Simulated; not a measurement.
# NaAs− (doublet): geometry optimisation

Aim: relax a generated start of NaAs− (doublet) and see which bonds hold.

The runs use an electronic-structure code, Gaussian basis; UKS PBE0/def2-TZVPD.

## (1) Starting geometry

2 atoms, charge -1, spin multiplicity 2.

Atoms are counted from 1 here; the program's logs count them from 0.

Bond lengths: As1–Na2 2.595 Å.

The start is set by covalent radii. Sticks and bond lists go by distance. No spin-orbit coupling is included.  

## (2) Relaxation

File in.yaml:

```yaml
crystal:
  periodic: [false, false, false]
  atoms:
    - {symbol: As, position_ang: [0.000000, 0.000000, 0.000000]}
    - {symbol: Na, position_ang: [0.000000, 0.000000, 2.594700]}
basis:
  gaussian: {orbitals: def2-TZVPD}
total_charge: -1
magnetization: {spin_polarized: true, initial_magnetization: 1}
hamiltonian: {xc: pbe0}
relax: {f_tol: 0.004, max_steps: 80}
```

On the command line:

```sh
$ dft run in.yaml --threads 1 --pin off --events-out ev --progress --plain --max-ram 2176MiB
```

The program printed (excerpt; [...] marks lines left out):

```text
Functional definition: PBE0
  name "PBE0"
  cite "Adamo & Barone, J. Chem. Phys. 110, 6158 (1999) doi:10.1063/1.478522"
  cite "Perdew, Burke & Ernzerhof, Phys. Rev. Lett. 77, 3865 (1996) doi:10.1103/PhysRevLett.77.3865"
  parent pbe
[...]
718 factors; integrals over basis functions are off by at most 3.1e-4 eV
[...]
mean field -65246.94506457 eV, -2397.7810051551 hartree, gradient 4.0e-6 eV, S^2 1.392878; 16 other end points of the search recorded, 0 dependent functions left out
[...]
reference -65246.94510353 eV, -2397.7810065867 hartree; 23, 22 occupied and 66, 67 virtual orbitals, 718 factors
relax step   1: F+E_penalty+E_count = -65246.94506457 eV  Δ(F+E_penalty+E_count) = +0.000e0 eV  max|allowed force component| = 5.959e-1 eV/Å  Δτ_max = 0.0000 Å  (371 SCF iters, accepted)
[...]
relax step   5: F+E_penalty+E_count = -65247.02043593 eV  Δ(F+E_penalty+E_count) = -1.881e-3 eV  max|allowed force component| = 1.712e-2 eV/Å  Δτ_max = 0.0258 Å  (64 SCF iters, accepted)
[...]
relax step   6: F+E_penalty+E_count = -65247.02050283 eV  Δ(F+E_penalty+E_count) = -6.690e-5 eV  max|allowed force component| = 1.278e-3 eV/Å  Δτ_max = 0.0042 Å  (64 SCF iters, accepted)
718 factors; integrals over basis functions are off by at most 3.4e-4 eV
[...]
mean field -65247.02050283 eV, -2397.7837774600 hartree, gradient 1.7e-6 eV, S^2 1.755797; 12 other end points of the search recorded, 0 dependent functions left out
[...]
reference -65247.02055218 eV, -2397.7837792738 hartree; 23, 22 occupied and 66, 67 virtual orbitals, 718 factors
Total energy: -65247.02055218 eV, -2397.7837792738 hartree
Atom 0 at    -0.000000    -0.000000    -0.147549 Å, force    -0.000000    -0.000000     0.001278 eV/Å
Atom 1 at     0.000000     0.000000     2.742249 Å, force     0.000000     0.000000    -0.001278 eV/Å
Dipole moment:    -0.000000     0.000000    -1.430343 e Å
```

It took 1.9 min on 1 thread of Intel Xeon Platinum 8259CL at 2.50GHz, shared host; peak memory 0.29 GiB.

Energy and force along the way:

```csv
step,energy from step 1 (eV),largest force component (eV/Å)
1,0.0000,0.5959
2,-0.0410,0.3581
3,-0.0709,0.1147
4,-0.0735,0.0869
5,-0.0754,0.0171
6,-0.0754,0.0013
```

The bond:

```csv
bond,before (Å),after (Å),change (Å)
As1–Na2,2.595,2.890,+0.295
```

Mulliken charges at the end point, from the report:

```csv
atom,value (e)
As1,-0.54
Na2,-0.46
```

At the end: Bond lengths: As1–Na2 2.890 Å.

## (3) What came out

| quantity | value |
| --- | --- |
| steps | 6 |
| energy gained | 0.075 eV |
| shift from the start (rms) | 0.148 Å |
| total energy | -65247.0206 eV |
| ⟨S²⟩ | 1.756 |

**Reading.** The bonds of the start are those of the end. As1–Na2 went from 2.595 to 2.890 Å. The determinant is spin-contaminated (excess 1.01). 
